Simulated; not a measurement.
Molecular dynamics of Ti4Cr4Ag3S16, charge -1

input.yaml

```yaml
accuracy: low
crystal:
  lattice:
    - [-2.430883, 3.48212, 5.440488]
    - [-2.430883, -3.48212, 5.440488]
    - [16.462229, 0.0, -5.440488]
  atoms:
    - { symbol: Ti, position: [0.766102, 0.766102, 0.751203] }
    - { symbol: Cr, position: [0.2394115, 0.2394115, 0.24831], spin: 1.5 }
    - { symbol: Ag, position: [0.502655, 0.502655, 0.500905] }
    - { symbol: S, position: [0.807413, 0.807413, 0.636162] }
    - { symbol: S, position: [0.194347, 0.194347, 0.364933] }
    - { symbol: S, position: [0.3136455, 0.3136455, 0.149116] }
    - { symbol: S, position: [0.676426, 0.676426, 0.849371] }
    - { symbol: Ti, position: [0.266102, 0.266102, 0.751203] }
    - { symbol: Cr, position: [0.7394115, 0.7394115, 0.24831], spin: 1.5 }
    - { symbol: Ag, position: [0.002655, 0.002655, 0.500905] }
    - { symbol: S, position: [0.307413, 0.307413, 0.636162] }
    - { symbol: S, position: [0.694347, 0.694347, 0.364933] }
    - { symbol: S, position: [0.8136455, 0.8136455, 0.149116] }
    - { symbol: S, position: [0.176426, 0.176426, 0.849371] }
    - { symbol: Ti, position: [0.266102, 0.766102, 0.251203] }
    - { symbol: Cr, position: [0.7394115, 0.2394115, 0.74831], spin: 1.5 }
    - { symbol: S, position: [0.307413, 0.807413, 0.136162] }
    - { symbol: S, position: [0.694347, 0.194347, 0.864933] }
    - { symbol: S, position: [0.8136455, 0.3136455, 0.649116] }
    - { symbol: S, position: [0.176426, 0.676426, 0.349371] }
    - { symbol: Ti, position: [0.766102, 0.266102, 0.251203] }
    - { symbol: Cr, position: [0.2394115, 0.7394115, 0.74831], spin: 1.5 }
    - { symbol: Ag, position: [0.502655, 0.002655, 0.000905] }
    - { symbol: S, position: [0.807413, 0.307413, 0.136162] }
    - { symbol: S, position: [0.194347, 0.694347, 0.864933] }
    - { symbol: S, position: [0.3136455, 0.8136455, 0.649116] }
    - { symbol: S, position: [0.676426, 0.176426, 0.349371] }
magnetization:
  spin_polarized: true
total_charge: -1
basis:
  ecutwfc: 420.0
kpoints:
  mp_grid: { grid: [2, 2, 1] }
hamiltonian:
  xc: pbe
  dispersion: d3bj
scf:
  occupations: { method: fermi_dirac, width: 0.05 }
  lower_state_search: "off"
md:
  timestep: 2
  n_steps: 100
  ensemble: nvt_langevin
  temperature: 1200.0
  initial_velocities: maxwell_boltzmann
  seed: 68187
  friction: 0.01
```

Run as:

```bash
$ dft run input.yaml --threads 4 --pin off --max-ram 10240MiB --backend cpu --events-out ev --progress --plain --runs-dir out
```

It starts from an unrelaxed structure (largest force component 0.60 eV/Å).

Output, in part (warnings, step lines):

```
WARN: dispersion: an atom stands within reach of a switch of its C6 between two reference coordination numbers of its element: through that C6 alone, e_disp changes by 0.025 eV or more while the distances to its neighbours run over a stretch of 0.05 Å that contains this geometry (sites counted from …
md step     0: t =     0.00 fs  T =  1155.6 K  F+E_penalty+E_count = -60738.40053528 eV  E_kin = 4.032912 eV  (21 SCF iters)
[... lines left out ...]
```

The steps, from the saved trajectory:

```csv
time (fs),T (K),potential energy less start (eV)
0,1156,0.000
6,984,0.281
12,738,0.965
18,607,1.695
24,566,2.318
30,511,2.516
36,654,2.326
42,838,1.907
48,963,1.802
54,884,1.922
60,775,2.212
66,775,2.517
72,770,2.638
78,743,2.761
84,750,2.928
90,755,2.984
96,910,2.800
102,1100,2.535
108,1084,2.476
114,1198,2.378
120,1309,2.373
126,1278,2.429
132,1283,2.543
138,1116,2.700
144,1111,2.750
150,1017,2.788
156,1084,2.967
162,938,3.176
168,857,3.381
174,930,3.668
180,1021,3.763
186,1064,3.589
192,1133,3.476
198,1126,3.168
```

All steps were run. A run of 0.2 ps of so small a system gives no equilibrium averages. No Hubbard correction was used and the magnetic state wasn't searched. Limits of this set-up: coarse k mesh, a small cell, in which the defect meets its images, low accuracy level, charged cell in a uniform background, uncorrected.

Mean squared displacements from the first frame to the last, about the centre of mass: Ti 0.14 Å², Cr 0.22 Å², Ag 0.15 Å², S 0.08 Å².

Last frame:

```xyz
27
Lattice="-2.4309 3.4821 5.4405 -2.4309 -3.4821 5.4405 16.4622 0.0000 -5.4405" Properties=species:S:1:pos:R:3
Ti 9.049 0.096 4.229
Cr 2.714 0.118 2.003
Ag 5.716 -0.060 3.115
S 6.554 -0.205 5.407
S 5.171 0.181 0.439
S 0.588 -0.001 3.045
S 10.854 -0.136 2.813
Ti 11.432 0.024 -1.334
Cr 0.395 0.173 7.108
Ag 8.274 0.278 -2.986
S 9.161 -0.195 0.038
S 2.470 -0.086 5.724
S -1.666 0.132 8.100
S 13.200 -0.143 -2.808
Ti 1.317 -1.808 4.499
Cr 10.219 1.548 1.126
S -0.553 -1.950 5.861
S 12.367 1.706 0.198
S 7.934 1.618 2.493
S 3.832 -1.598 3.016
Ti 1.445 1.853 4.465
Cr 9.813 -2.039 1.234
Ag -1.145 2.124 2.971
S -0.556 1.892 5.536
S 11.973 -1.617 0.221
S 8.031 -1.960 2.714
S 3.691 1.860 3.190
```

Time of the run: 22 min on 4 threads of Intel(R) Xeon(R) Platinum 8259CL CPU @ 2.50GHz (Skylake/Cascade Lake), on a shared host, peak memory 2.3 GiB.
